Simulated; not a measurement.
**Ca3PbN (Pm-3m): convergence test of the k-point mesh**

How fine a k-point mesh does Ca3PbN (Pm-3m) need? Aim: a convergence test of the k-point mesh, for Ca3PbN (Pm-3m), run from a script.

All numbers are computed with an electronic-structure code through its Python package. Level of theory: DFT PBE, plane waves, PAW.

**1. The system**

The structure is cubic, space group Pm-3m (No. 221). Conventional cell: a = 5.954 Å, b = 5.954 Å, c = 5.954 Å, α = 90.00°, β = 90.00°, γ = 90.00°. Ca (site symmetry 4/mmm) has 2 Pb at 2.98 Å and 8 Ca at 4.21 Å and 4 N at 4.21 Å as nearest neighbours. Around Pb (site symmetry m-3m) lie 6 Ca at 2.98 Å. Around N (site symmetry m-3m) lie 12 Ca at 4.21 Å.

The script holds or builds the structure itself.

**2. The code**

ca3pbn_kconv.py reads:

```python
'''k-point test for Ca3PbN.'''

import csv

import dft as az


def main() -> None:
    structure = (
        az.Lattice.of((5.953987, 0.0, 0.0), (0.0, 5.953987, 0.0), (0.0, 0.0, 5.953987))
        .atom('Ca', (0.5, 0.5, 0.0))
        .atom('Ca', (0.5, 0.0, 0.5))
        .atom('Ca', (0.0, 0.5, 0.5))
        .atom('Pb', (0.5, 0.5, 0.5))
        .atom('N', (0.0, 0.0, 0.0))
    )

    model = structure.calculation().functional('pbe').basis(38 * az.Ry).occupations('Fermi-Dirac')

    rows = []
    for value in [(2, 2, 2), (3, 3, 3), (4, 4, 4), (5, 5, 5)]:
        report = model.kpoints(*value).run().report
        rows.append((value, report['free_energy_ev'] / len(report['lattice']['sites']), report['n_iterations'], report['n_kpoints']))

    with open('kconv.csv', 'w', newline='') as handle:
        writer = csv.writer(handle)
        writer.writerow(['mesh', 'F/atom (eV)', 'iterations', 'k-points'])
        writer.writerows([round(v, 5) if isinstance(v, float) else v for v in row] for row in rows)

    # the last row is the reference
    for row in rows[:-1]:
        shift = 1000 * (row[1] - rows[-1][1])
        print(f'{row[0]}: {shift:+.2f} meV/atom' + ('  (within 5 meV)' if abs(shift) < 5 else ''))


if __name__ == '__main__':
    main()
```

**3. The calls as engine input**

The package turns the script's settings into the engine's input (first run):

```yaml
crystal:
  lattice:
    - [5.953987, 0.0, 0.0]
    - [0.0, 5.953987, 0.0]
    - [0.0, 0.0, 5.953987]
  atoms:
    - { symbol: Ca, position: [0.5, 0.5, 0.0] }
    - { symbol: Ca, position: [0.5, 0.0, 0.5] }
    - { symbol: Ca, position: [0.0, 0.5, 0.5] }
    - { symbol: Pb, position: [0.5, 0.5, 0.5] }
    - { symbol: "N", position: [0.0, 0.0, 0.0] }
basis:
  ecutwfc: 517.016338673772
kpoints:
  mp_grid:
    grid: [2, 2, 2]
hamiltonian:
  xc: pbe
scf:
  occupations:
    method: fermi_dirac
```

**4. The run**

On the command line:

```
$ python ca3pbn_kconv.py
```

Output:

```text
(2, 2, 2): +38.61 meV/atom
(3, 3, 3): +4.54 meV/atom  (within 5 meV)
(4, 4, 4): +0.70 meV/atom  (within 5 meV)
```

It took 13 s on 1 thread of Arm Neoverse V1, shared host; peak memory 0.5 GiB.

File kconv.csv afterwards:

```csv
mesh,F/atom (eV),iterations,k-points
"(2, 2, 2)",-3547.28304,8,4
"(3, 3, 3)",-3547.31711,8,4
"(4, 4, 4)",-3547.32095,9,10
"(5, 5, 5)",-3547.32165,9,10
```

**5. Inputs of later runs**

The engine's inputs for the other runs:

Run 2, against run 1:

```diff
@@ -16 +16 @@
-    grid: [2, 2, 2]
+    grid: [3, 3, 3]
```

Run 3, against run 1:

```diff
@@ -16 +16 @@
-    grid: [2, 2, 2]
+    grid: [4, 4, 4]
```

Run 4, against run 1:

```diff
@@ -16 +16 @@
-    grid: [2, 2, 2]
+    grid: [5, 5, 5]
```

Lines on the test bed's own set-up are left out of the output.

**6. The engine's runs**

From the records of these 4 runs:

```tsv
run	k mesh	energy from run 4 (meV/atom)	SCF cycles	CPU time (s)
1	[2, 2, 2]	38.61	8	1.9
2	[3, 3, 3]	4.54	8	1.9
3	[4, 4, 4]	0.70	9	4.4
4	[5, 5, 5]	0.00	9	4.2
```

Energies are free energies F = E - TS of the smeared occupations. 

**7. Summary of results**

| quantity | value |
| --- | --- |
| runs compared | 4 |
| last run but one, from the last | +0.70 meV/atom |
| within 5 meV/atom of the last run from | [3, 3, 3] |

In words: From 3×3×3 on it stays within 5 meV an atom of the value at 5×5×5; the first row (2×2×2) is off by 38.6 meV and the last but one by 0.70 meV. This holds for F at a smearing of 0.1 eV; a narrower one needs a denser mesh. Notes:
- Spin-orbit coupling, which matters for elements this heavy, is left out.
- This cell is a computed structure, which may not be the phase found in nature.
- Shifts are counted from the finest mesh, which is itself no proven limit.
